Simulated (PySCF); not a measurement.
# CH6FNOSi (SMILES NC(F)O[SiH3]) at PBE0/def2-TZVP

What is the vertical ionisation energy of CH6FNOSi at PBE0/def2-TZVP? Input form: a Python script.

The results are computed with PySCF 2.14.0.

### Step 1. The structure to begin with

The species is CH6FNOSi (11 atoms), meant as a singlet with charge 0. SMILES: `NC(F)O[SiH3]`. The coordinates come from a PBE0-D4/def2-TZVP relaxation. This is one conformer, not always the lowest.

Bond lengths: N1–C2 1.398 Å, C2–F3 1.415 Å, C2–O4 1.367 Å, O4–Si5 1.661 Å, N1–H6 1.012 Å, N1–H7 1.010 Å, C2–H8 1.096 Å, Si5–H9 1.482 Å, Si5–H10 1.480 Å, Si5–H11 1.487 Å. Some angles: N1–C2–F3 112.5°, N1–C2–O4 109.5°, F3–C2–O4 107.4°, C2–O4–Si5 123.4°, N1–C2–H8 110.8°, F3–C2–H8 104.0°, O4–C2–H8 112.6°, C2–N1–H6 111.1°, C2–N1–H7 111.8°, O4–Si5–H9 111.8°.

### Step 2. The energy at PBE0/def2-TZVP

The input, job.py:

```python
from pyscf import gto, dft

mol = gto.M(
    atom='''
N       -0.144000      -1.360100       1.536300
C        0.302100      -0.710900       0.381400
F       -0.130800      -1.354100      -0.802100
O       -0.189100       0.564500       0.355900
Si      -0.073700       1.562200      -0.966600
H       -1.151700      -1.310600       1.615900
H        0.167600      -2.320000       1.570800
H        1.396100      -0.741800       0.315100
H       -1.091700       1.236800      -1.993000
H       -0.305800       2.924600      -0.436400
H        1.286400       1.452300      -1.556700
''',
    verbose=4,
    max_memory=1860,
    spin=0,
    charge=0,
    basis='def2-tzvp',
)

myscf = dft.RKS(mol, xc='pbe0')
myscf.grids.level = 2
myscf.conv_tol = 1e-10
myscf.kernel()
if not myscf.converged:
    myscf = myscf.newton().run(myscf.mo_coeff, myscf.mo_occ)

etot = myscf.e_tot
print('E(%s) = %.9f' % ('PBE0', etot))
```

Started as:

```
$ OMP_NUM_THREADS=1 python job.py
```

Output:

```text
PySCF version 2.14.0

[INPUT] num. atoms = 11
[INPUT] num. electrons = 50
[INPUT] charge = 0
[INPUT] spin (= nelec alpha-beta = 2S) = 0
[INPUT] symmetry False subgroup None
[INPUT] Mole.unit = angstrom
[INPUT] Symbol           X                Y                Z      unit          X                Y                Z       unit  Magmom
[INPUT]  1 N     -0.144000000000  -1.360100000000   1.536300000000 AA   -0.272120561937  -2.570216502021   2.903186245169 Bohr   0.0
[INPUT]  2 C      0.302100000000  -0.710900000000   0.381400000000 AA    0.570886262231  -1.343406301953   0.720741543909 Bohr   0.0
[INPUT]  3 F     -0.130800000000  -1.354100000000  -0.802100000000 AA   -0.247176177093  -2.558878145274  -1.515749324514 Bohr   0.0
[INPUT]  4 O     -0.189100000000   0.564500000000   0.355900000000 AA   -0.357347210155   1.066750397317   0.672553527733 Bohr   0.0
[INPUT]  5 Si    -0.073700000000   1.562200000000  -0.966600000000 AA   -0.139272815380   2.952130151796  -1.826609272005 Bohr   0.0
[INPUT]  6 H     -1.151700000000  -1.310600000000   1.615900000000 AA   -2.176397577662  -2.476675058855   3.053608444685 Bohr   0.0
[INPUT]  7 H      0.167600000000  -2.320000000000   1.570800000000 AA    0.316718098477  -4.384164608991   2.968381796467 Bohr   0.0
[INPUT]  8 H      1.396100000000  -0.741800000000   0.315100000000 AA    2.638246642505  -1.401798839202   0.595452701850 Bohr   0.0
[INPUT]  9 H     -1.091700000000   1.236800000000  -1.993000000000 AA   -2.063014010188   2.337213270862  -3.766224166258 Bohr   0.0
[INPUT] 10 H     -0.305800000000   2.924600000000  -0.436400000000 AA   -0.577878248892   5.526693023903  -0.824676480760 Bohr   0.0
[INPUT] 11 H      1.286400000000   1.452300000000  -1.556700000000 AA    2.430943686640   2.744449250706  -2.941736658110 Bohr   0.0

nuclear repulsion = 251.819842973178
number of shells = 81
number of NR pGTOs = 295
number of NR cGTOs = 197
basis = def2-tzvp
ecp = {}

******** <class 'pyscf.dft.rks.RKS'> ********
method = RKS
initial guess = minao
damping factor = 0
level_shift factor = 0
DIIS = <class 'pyscf.scf.diis.CDIIS'>
diis_start_cycle = 1
diis_space = 8
diis_damp = 0
SCF conv_tol = 1e-10
SCF conv_tol_grad = None
SCF max_cycles = 50
direct_scf = True
direct_scf_tol = 1e-13
XC library pyscf.dft.libxc version 7.0.0
    S. Lehtola, C. Steigemann, M. J.T. Oliveira, and M. A.L. Marques.,  SoftwareX 7, 1–5 (2018)
XC functionals = pbe0
radial grids:
    Treutler-Ahlrichs [JCP 102, 346 (1995); DOI:10.1063/1.469408] (M4) radial grids

becke partition: Becke, JCP 88, 2547 (1988); DOI:10.1063/1.454033
pruning grids: <function nwchem_prune>
grids dens level: 2
symmetrized grids: False
atomic radii adjust function: <function treutler_atomic_radii_adjust>
small_rho_cutoff = 0
Set gradient conv threshold to 1e-05
Initial guess from minao.
tot grids = 89176
init E= -561.18952639611
  HOMO = -0.326686920736298  LUMO = -0.0331992815430553  gap/eV = 7.98621
cycle= 1 E= -560.657313671771  delta_E= 0.532  |g|= 0.853  |ddm|= 2.34
  HOMO = -0.216643301442806  LUMO = 0.0186473253446637  gap/eV = 6.40258
cycle= 2 E= -560.515718269995  delta_E= 0.142  |g|= 1.26  |ddm|= 1.12
  HOMO = -0.291994243570334  LUMO = 0.0113914744523613  gap/eV = 8.25555
cycle= 3 E= -560.777376698224  delta_E= -0.262  |g|= 0.0879  |ddm|= 0.721
  HOMO = -0.302121552907414  LUMO = 0.0132863094472086  gap/eV = 8.58269
cycle= 4 E= -560.778313499016  delta_E= -0.000937  |g|= 0.0535  |ddm|= 0.0767
  HOMO = -0.297068828131473  LUMO = 0.0123923680266819  gap/eV = 8.42087
cycle= 5 E= -560.77880478961  delta_E= -0.000491  |g|= 0.00844  |ddm|= 0.0306
  HOMO = -0.296949028431847  LUMO = 0.0123899846752883  gap/eV = 8.41754
cycle= 6 E= -560.778813278352  delta_E= -8.49e-06  |g|= 0.00372  |ddm|= 0.00648
  HOMO = -0.297338488768115  LUMO = 0.0124313354928443  gap/eV = 8.42927
cycle= 7 E= -560.77881559736  delta_E= -2.32e-06  |g|= 0.000575  |ddm|= 0.00221
  HOMO = -0.297277146215908  LUMO = 0.0124644586133268  gap/eV = 8.42850
cycle= 8 E= -560.778815658649  delta_E= -6.13e-08  |g|= 9.2e-05  |ddm|= 0.00044
  HOMO = -0.297280340028565  LUMO = 0.0124538727207557  gap/eV = 8.42830
cycle= 9 E= -560.778815660529  delta_E= -1.88e-09  |g|= 2.06e-05  |ddm|= 0.000108
  HOMO = -0.297277230858998  LUMO = 0.0124551811837749  gap/eV = 8.42825
cycle= 10 E= -560.778815660622  delta_E= -9.29e-11  |g|= 7.43e-06  |ddm|= 2.1e-05
  HOMO = -0.297279062894778  LUMO = 0.0124550950775983  gap/eV = 8.42830
Extra cycle  E= -560.778815660619  delta_E= 2.96e-12  |g|= 8.15e-06  |ddm|= 1.04e-05
converged SCF energy = -560.778815660619
E(PBE0) = -560.778815661
```

Run time: 49 s. Hardware: 1 thread of Arm Neoverse N1, shared host; peak memory 1.7 GiB.

### Step 3. The doublet cation at the same level

The input, calc.py:

```python
from pyscf import gto, dft

molecule = gto.Mole()
molecule.atom = '''
N       -0.144000      -1.360100       1.536300
C        0.302100      -0.710900       0.381400
F       -0.130800      -1.354100      -0.802100
O       -0.189100       0.564500       0.355900
Si      -0.073700       1.562200      -0.966600
H       -1.151700      -1.310600       1.615900
H        0.167600      -2.320000       1.570800
H        1.396100      -0.741800       0.315100
H       -1.091700       1.236800      -1.993000
H       -0.305800       2.924600      -0.436400
H        1.286400       1.452300      -1.556700
'''
molecule.max_memory = 1860
molecule.charge = 1
molecule.verbose = 3
molecule.basis = 'def2-tzvp'
molecule.spin = 1
molecule.build()

mf = dft.UKS(molecule)
mf.xc = 'pbe0'
mf.conv_tol = 1e-10
mf.grids.level = 2
mf.kernel()
if not mf.converged:
    mf = mf.newton().run(mf.mo_coeff, mf.mo_occ)

e_tot = mf.e_tot
print('E(%s) = %.9f' % ('PBE0', e_tot))
```

Started as:

```
$ OMP_NUM_THREADS=1 python calc.py
```

Output:

```text
WARN: HOMO -0.326686920736297 >= LUMO -0.326686920736299

converged SCF energy = -560.395714977104  <S^2> = 0.75771258  2S+1 = 2.0076978
E(PBE0) = -560.395714977
```

Wall time 2.3 min (1 thread of Arm Neoverse N1, shared host); peak memory 1.8 GiB.

### Step 4. What came out

At PBE0/def2-TZVP:

```
                                          quantity          value
                    singlet CH6FNOSi: total energy  -560.77882 Eh
                   singlet CH6FNOSi: dipole moment         0.75 D
                     singlet CH6FNOSi: HOMO energy       -8.09 eV
                     singlet CH6FNOSi: LUMO energy        0.34 eV
                   singlet CH6FNOSi: HOMO–LUMO gap        8.43 eV
                      doublet cation: total energy  -560.39571 Eh
doublet cation: HOMO energy (highest over α and β)      -13.88 eV
 doublet cation: LUMO energy (lowest over α and β)      -12.56 eV
                              doublet cation: ⟨S²⟩          0.758
vertical ionisation energy (to the doublet cation)      10.425 eV
```

Removing an electron at fixed nuclei costs 10.42 eV (1006 kJ/mol). −ε(HOMO) before ionisation, 8.09 eV, is 2.34 eV below this ionisation energy. Mulliken charges (doublet cation) run from -0.24 on O4 to +0.32 on H7.
